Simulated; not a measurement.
# La2SiF: a trial structure relaxed

Aim: relax a trial structure of La2SiF and see where it ends.

Computed with an electronic-structure code (DFT PBE, scalar-relativistic, plane waves, PAW, unless a step's input says otherwise).

3 further runs of the same task are left out: 2 that didn't finish, 1 set aside as unsound or not needed.

### 1 The system as given

The structure is tetragonal, space group I4/mcm (No. 140). The conventional cell has a = 6.544 Å, b = 6.544 Å, c = 7.464 Å, α = 90.00°, β = 90.00°, γ = 90.00°. La (site symmetry m2m) is surrounded by 2 Si at 2.32 Å and 4 F at 2.89 to 3.06 Å. Si (site symmetry 4/m) is surrounded by 4 La at 2.32 Å. F (site symmetry -42m) has 8 La at 2.89 to 3.06 Å as nearest neighbours.

Coordinates:

```
CELL_PARAMETERS angstrom
-3.27214 3.27214 3.73191
3.27214 -3.27214 3.73191
3.27214 3.27214 -3.73191
ATOMIC_POSITIONS crystal
La 0.23845 0.26155 0.50000
La 0.73845 0.23845 0.97690
La 0.76155 0.73845 0.50000
La 0.26155 0.76155 0.02310
Si 0.50000 0.50000 0.00000
Si 0.00000 0.00000 0.00000
F 0.25000 0.75000 0.50000
F 0.75000 0.25000 0.50000
```

The cell is invented: species swapped into a database cell of SrAgO2 (I4/mcm, No. 140), with F on the Sr sites, Si on the Ag sites and La on the O sites. Lengths come from tabulated atomic sizes and are only a guess.

### 2 Probe: one point on a coarse mesh

input.yaml

```yaml
crystal:
  lattice:
    - [-3.27214055, 3.27214055, 3.73190874]
    - [3.27214055, -3.27214055, 3.73190874]
    - [3.27214055, 3.27214055, -3.73190874]
  atoms:
    - { symbol: La, position: [0.23845, 0.26155, 0.5] }
    - { symbol: La, position: [0.73845, 0.23845, 0.9769] }
    - { symbol: La, position: [0.76155, 0.73845, 0.5] }
    - { symbol: La, position: [0.26155, 0.76155, 0.0231] }
    - { symbol: Si, position: [0.5, 0.5, 0.0] }
    - { symbol: Si, position: [0.0, 0.0, 0.0] }
    - { symbol: F, position: [0.25, 0.75, 0.5] }
    - { symbol: F, position: [0.75, 0.25, 0.5] }
basis:
  ecutwfc: 420
kpoints:
  mp_grid: { grid: [4, 4, 4] }
hamiltonian:
  xc: pbe
scf:
  occupations: { method: gaussian, width: 0.1 }
  lower_state_search: "off"
output:
  forces: true
  stress: true
  eigenvalues: true
```

Started as:

```
$ dft run input.yaml --threads 1 --pin off --max-ram 2560MiB --backend cpu --events-out ev --progress --plain --runs-dir out
```

Log (excerpt; [...] marks lines left out):

```text
[...]
SCF converged after 8 iterations
Free energy (F): -27877.699307 eV
[...]
E sigma→0 (E₀):  -27877.681468 eV
Entropy (-TS):   -0.035678 eV (-4.460 meV/atom)
Fermi energy:    13.275705 eV
[...]
--- Forces (eV/Å), atoms counted from 1 ---
  atom   1  La     0.44711890    -0.44711890     0.00000000
  atom   2  La    -0.44711890    -0.44711890     0.00000000
  atom   3  La    -0.44711890     0.44711890     0.00000000
  atom   4  La     0.44711890     0.44711890     0.00000000
  atom   5  Si    -0.00000000     0.00000000     0.00000000
  atom   6  Si    -0.00000000    -0.00000000    -0.00000000
  atom   7  F      0.00000000     0.00000000     0.00000000
  atom   8  F      0.00000000     0.00000000     0.00000000
[...]
--- Stress (GPa, compression-positive) ---
       57.903741       0.000000       0.000000
        0.000000      57.903741      -0.000000
        0.000000       0.000000      -0.887141
  P = ⅓ Tr σ = 38.3068 GPa (383.068 kbar)
--- Band table (eV; the first three rows and the last of 13) ---
[...]
```

Wall time 4.2 s (1 thread of Intel Xeon 6975P-C (Granite Rapids), shared host); peak memory 0.46 GiB.

The probe gives pressure 38.3 GPa, largest force 0.63 eV/Å, gap on this mesh none (metal). A guess like this is first relaxed loosely on the coarse mesh.

[end of part 1 of 3]
